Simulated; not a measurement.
# The series with 12 electrons, Yb⁵⁸⁺ to Mt⁹⁷⁺

An exercise on one series of results from a longer session: the logs are not shown, and one member is left open.

Program: a radial shooting solver on a logarithmic mesh, Libxc functionals. Level of theory: scalar-relativistic Kohn-Sham, PBE, spin-polarised, spherical densities, point nucleus. These are calculated values, not measurements, unless marked.

### The atom as given

```
electrons     : 12
ions          : Yb⁵⁸⁺, Ta⁶¹⁺, Os⁶⁴⁺, Au⁶⁷⁺, Pb⁷⁰⁺, At⁷³⁺, Ra⁷⁶⁺, Pa⁷⁹⁺, Pu⁸²⁺, Bk⁸⁵⁺, Fm⁸⁸⁺, Lr⁹¹⁺, Sg⁹⁴⁺, Mt⁹⁷⁺
configuration : NIST ground configuration of each
```

The first run:

The run's settings:

```text
Z 70
configuration [Ne] 3s2 3p0 4s0 3d0
relativity scalar-relativistic
functional pbe,pbe
spin polarised
nucleus point
c 137.035999084
```

Among the steps run: Yb⁵⁸⁺, [Ne] 3s2; Ta⁶¹⁺, [Ne] 3s2; Os⁶⁴⁺, [Ne] 3s2; Au⁶⁷⁺, [Ne] 3s2; Pb⁷⁰⁺, [Ne] 3s2; At⁷³⁺, [Ne] 3s2; Ra⁷⁶⁺, [Ne] 3s2; Pa⁷⁹⁺, [Ne] 3s2; Pu⁸²⁺, [Ne] 3s2; Bk⁸⁵⁺, [Ne] 3s2; Fm⁸⁸⁺, [Ne] 3s2; Lr⁹¹⁺, [Ne] 3s2; Sg⁹⁴⁺, [Ne] 3s2; Mt⁹⁷⁺, [Ne] 3s2.

One of the session's tables, all rows but one given; the rest of the session is left out.

| ion | E (hartree) | ε(2p) (eV) | ε(3s) (eV) | ε(3p, empty) (eV) | ε(3d, empty) (eV) |
| --- | --- | --- | --- | --- | --- |
| Yb⁵⁸⁺ | -10237.6549 | -13651.1 | -6081.1 | -5727.0 | -5414.4 |
| Ta⁶¹⁺ | -11234.8533 | -15043.5 | -6738.6 | -6327.5 | -5979.3 |
| Os⁶⁴⁺ | -12289.4233 | -16510.1 | -7438.0 | -6960.7 | -6572.8 |
| Au⁶⁷⁺ | -13403.8273 | -18052.2 | -8181.2 | -7627.2 | -7195.3 |
| Pb⁷⁰⁺ | -14580.8403 | -19671.0 | -8970.4 | -8327.6 | -7846.9 |
| At⁷³⁺ | -15823.6052 | -21368 | -9808.3 | -9062.4 | -8527.7 |
| Ra⁷⁶⁺ | -17135.7034 | -23145 | -10697.6 | -9832.4 | -9237.9 |
| Pa⁷⁹⁺ | -18521.2450 | -25003 | -11641.9 | -10638.2 | -9977.7 |
| Pu⁸²⁺ | -19984.9848 | -26944 | -12644.9 | -11480.6 | -10747.3 |
| Bk⁸⁵⁺ | -21532.4762 | -28969 | -13711.3 | -12360.3 | -11547.0 |
| Fm⁸⁸⁺ | -23170.2756 | -31081 | -14846.5 | -13278.2 | -12376.8 |
| Lr⁹¹⁺ | -24906.2247 | -33280 | -16056.8 | -14235.1 | -13237.0 |
| Sg⁹⁴⁺ | ? | ? | ? | ? | ? |
| Mt⁹⁷⁺ | -28712.9059 | -37952 | -18736.5 | -16269.6 | -15049.5 |

**Question.** Estimate the row for Sg⁹⁴⁺.

The run gave: E (hartree): -26749.8446; ε(2p) (eV): -35570; ε(3s) (eV): -17350.2; ε(3p, empty) (eV): -15231.9; ε(3d, empty) (eV): -14127.8. In the column «E (hartree)» it lies between Mt⁹⁷⁺ (-28712.9059) and Lr⁹¹⁺ (-24906.2247).

**Reading.** Between Yb⁵⁸⁺ and Mt⁹⁷⁺, 3s binds 3.08 times more strongly and its mean radius falls by a factor 1.86. The order of these tabulated levels, which need not hold every outer shell, does not change along the series.

Run times: 14 timed runs behind this took 0.13 to 0.14 s of wall time each (median 0.13 s), on one thread (processor not recorded).
